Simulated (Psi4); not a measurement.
# LiI (Lithium Iodide): a chain of runs

Wanted: a geometry optimisation (PBEh-3c/def2-mSVP), then vibrational wavenumbers of LiI (Lithium Iodide). 

Program for the calculation: Psi4 1.11.

**The experiment to reproduce.**

Huber and Herzberg, Constants of Diatomic Molecules quotes, for the gas: bond length 2.39192 Å; harmonic wavenumber 498.16 cm⁻¹.

The results are compared with them further down.

## (1) The structure to begin with

LiI has 2 atoms, charge 0, and is taken as a singlet. SMILES: `[Li][I]`. Geometry: the measured bond length. The run starts from this shape.

Bond lengths: Li1–I2 2.392 Å.

## (2) A structure relaxation at PBEh-3c/def2-mSVP (density fitting, core potential) (run 1)

ili.xyz

```xyz
2
ILi
Li     0.000000     0.000000     0.000000
I      0.000000     0.000000     2.391924
```

ili.py

```python
import psi4

psi4.set_memory(1600000000)
psi4.set_num_threads(1)
psi4.set_output_file('psi4.out', False)

with open('ili.xyz') as f:
    atoms = ''.join(f.readlines()[2:])
mol = psi4.geometry('0 1\n' + atoms + 'symmetry c1')

options = {'geom_maxiter': 60}
psi4.set_options(options)

e_tot = psi4.optimize("PBEH-3C")
print(f'PBEH-3C energy: {e_tot:.10f} Eh')
print(mol.to_string(dtype='xyz', units='Angstrom'))
```

Run with:

```
python ili.py
```

psi4.out:

```text
[...]
    !!!  WARNING: ECP capability is in beta. Please check occupations closely.  !!!
[...]
  Running in c1 symmetry.
[...]
  Nuclear repulsion =   16.592622006489336
[...]
  Multiplicity = 1
[...]
  Nalpha       = 14
  Nbeta        = 14
[...]
    Number of basis functions: 35
[...]
   @DF-RKS iter   1:  -305.11579694204551   -3.07768e+00   1.51502e-02 DIIS/ADIIS
[...]
    !!!  WARNING: ECP capability is in beta. Please check occupations closely.  !!!
[...]
    !!!  WARNING: ECP capability is in beta. Please check occupations closely.  !!!
[...]
   @DF-RKS iter   6:  -305.30967096902356   -3.41061e-12   5.50262e-09 DIIS
[...]
    Orbital Energies [Eh]
    ---------------------
    Doubly Occupied:
       1A     -7.018798     2A     -4.993233     3A     -4.990249
       4A     -4.990249     5A     -2.173167     6A     -1.948200
       7A     -1.946916     8A     -1.946916     9A     -1.944139
      10A     -1.944131    11A     -0.686664    12A     -0.289183
      13A     -0.259314    14A     -0.259314
[...]
  @DF-RKS Final Energy:  -305.30967096902356
   => Energetics <=
    Nuclear Repulsion Energy =             16.6273578381725393
    One-Electron Energy =                -562.9728181309390038
    Two-Electron Energy =                 255.5471504630127981
    DFT Exchange-Correlation Energy =     -14.5115183170497755
    Empirical Dispersion Energy =           0.0001571777798531
    VV10 Nonlocal Energy =                  0.0000000000000000
    Total Energy =                       -305.3096709690235571
[...]
 Multipole Moments:
 ------------------------------------------------------------------------------------
     Multipole            Electronic (a.u.)      Nuclear  (a.u.)        Total (a.u.)
 ------------------------------------------------------------------------------------
 L = 1.  Multiply by 2.5417464519 to convert [e a0] to [Debye]
 Dipole X            :         -0.0000000            0.0000000           -0.0000000
 Dipole Y            :          0.0000000            0.0000000            0.0000000
 Dipole Z            :          3.9482960           -6.9152548           -2.9669587
 Magnitude           :                                                    2.9669587
[...]
  -Total Gradient:
     Atom            X                  Y                   Z
    ------   -----------------  -----------------  -----------------
       1        0.000000000001     0.000000000000     0.000025452860
       2       -0.000000000001     0.000000000000     0.000065992503
[...]
    Final optimized geometry and variables:
    Molecular point group: c1
    Full point group: C_inf_v
    Geometry (in Angstrom), charge = 0, multiplicity = 1:
    LI           0.000000000000     0.000000000000    -2.261877585261
    I            0.000000000000     0.000000000000     0.125049501202
```

Standard output:

```text
Optimizer: Optimization complete!
PBEH-3C energy: -305.3096709690 Eh
2
0 1 ILi
Li                    0.000000000000     0.000000000000    -2.261877585261
I                     0.000000000000     0.000000000000     0.125049501202
```

It took 4.8 s on 1 thread of Intel Xeon 6975P-C (Granite Rapids), shared host; peak memory 0.28 GiB.

After the run. Bond lengths: Li1–I2 2.387 Å.

## (3) Vibrational wavenumbers at PBEh-3c/def2-mSVP (density fitting, core potential) (run 2)

calc.inp

```
memory 1600 mb

molecule system {
  Li     0.000000     0.000000     0.004735
  I      0.000000     0.000000     2.391662
}

set {
  t 600.0
  rotational_symmetry_number 1
}

frequency("pbeh-3c")
print_variables()
```

Run with:

```
psi4 calc.inp calc.out -n 1
```

calc.out, cut to the lines that bear on the results:

```text
[...]
    !!!  WARNING: ECP capability is in beta. Please check occupations closely.  !!!
[...]
  Running in c2v symmetry.
[...]
  Nuclear repulsion =   16.627358440475973
[...]
  Multiplicity = 1
[...]
  Nalpha       = 14
  Nbeta        = 14
[...]
    Number of basis functions: 35
[...]
   @DF-RKS iter   1:  -305.11755201903804   -3.08891e+00   2.57818e-02 ADIIS/DIIS
[...]
  Running in cs symmetry.
[...]
   @DF-RKS iter   9:  -305.30967096914441   -1.25056e-12   2.75088e-09 DIIS
[...]
  @DF-RKS Final Energy:  -305.30967096914441
   => Energetics <=
    Nuclear Repulsion Energy =             16.6273569039586313
    One-Electron Energy =                -562.9728156320568360
    Two-Electron Energy =                 255.5471488561700824
    DFT Exchange-Correlation Energy =     -14.5115182748977496
    Empirical Dispersion Energy =           0.0001571776814721
    VV10 Nonlocal Energy =                  0.0000000000000000
    Total Energy =                       -305.3096709691443493
[...]
 Multipole Moments:
 ------------------------------------------------------------------------------------
     Multipole            Electronic (a.u.)      Nuclear  (a.u.)        Total (a.u.)
 ------------------------------------------------------------------------------------
 L = 1.  Multiply by 2.5417464519 to convert [e a0] to [Debye]
 Dipole X            :          0.0000000            0.0000000            0.0000000
 Dipole Y            :          0.0016974           -0.0029729           -0.0012755
 Dipole Z            :          3.9482959           -6.9152545           -2.9669586
 Magnitude           :                                                    2.9669589
[...]
  -Total Gradient:
     Atom            X                  Y                   Z
    ------   -----------------  -----------------  -----------------
       1        0.000000000000     0.000000010977     0.000025441389
       2        0.000000000000     0.000000028336     0.000066004020
[...]
  ==> Harmonic Vibrational Analysis <==
[...]
  Freq [cm^-1]                 499.0982
[...]
  IR activ [km/mol]            108.7923
[...]
  Total E_0, Enthalpy at 0 [K]                                                         -305.30853394 [Eh]
[...]
  Total H, Enthalpy at  600.00 [K]                                                     -305.30089901 [Eh]
[...]
  Total G, Gibbs energy at  600.00 [K]                                                 -305.35960029 [Eh]
[...]
```

Standard output:

```text
Warning: used thermodynamics relations inappropriate for low-frequency modes: ['499.0982']
```

Run time: 7.8 s. Hardware: 1 thread of Intel Xeon 6975P-C (Granite Rapids), shared host; peak memory 0.27 GiB.

## (4) Outcome

| quantity | value |
| --- | --- |
| run 1, PBEh-3c/def2-mSVP: total energy at the end | -305.30967 Eh |
| run 1, PBEh-3c/def2-mSVP: dipole moment | 7.54 D |
| run 1, PBEh-3c/def2-mSVP: HOMO energy | -7.06 eV |
| run 1, PBEh-3c/def2-mSVP: LUMO energy | -1.21 eV |
| run 1, PBEh-3c/def2-mSVP: HOMO–LUMO gap | 5.84 eV |
| run 1, PBEh-3c/def2-mSVP: bond length | 2.387 Å |
| run 2, PBEh-3c/def2-mSVP: harmonic wavenumber | 499 cm⁻¹ |
| run 2, PBEh-3c/def2-mSVP: zero-point energy | 3.0 kJ/mol |
| run 2, PBEh-3c/def2-mSVP: ideal-gas entropy at 600 K (symmetry number 1 as used) | 61.4 cal/(mol K) |

In words: The optimisation (run 1, PBEh-3c/def2-mSVP) took 2 steps and changed the energy by -0.000 eV. The one mode (run 2, PBEh-3c/def2-mSVP) is real, so the shape is a minimum at this level. The measured harmonic wavenumber is 498 cm⁻¹ (Huber and Herzberg, Constants of Diatomic Molecules); the computed value is within 1 cm⁻¹.
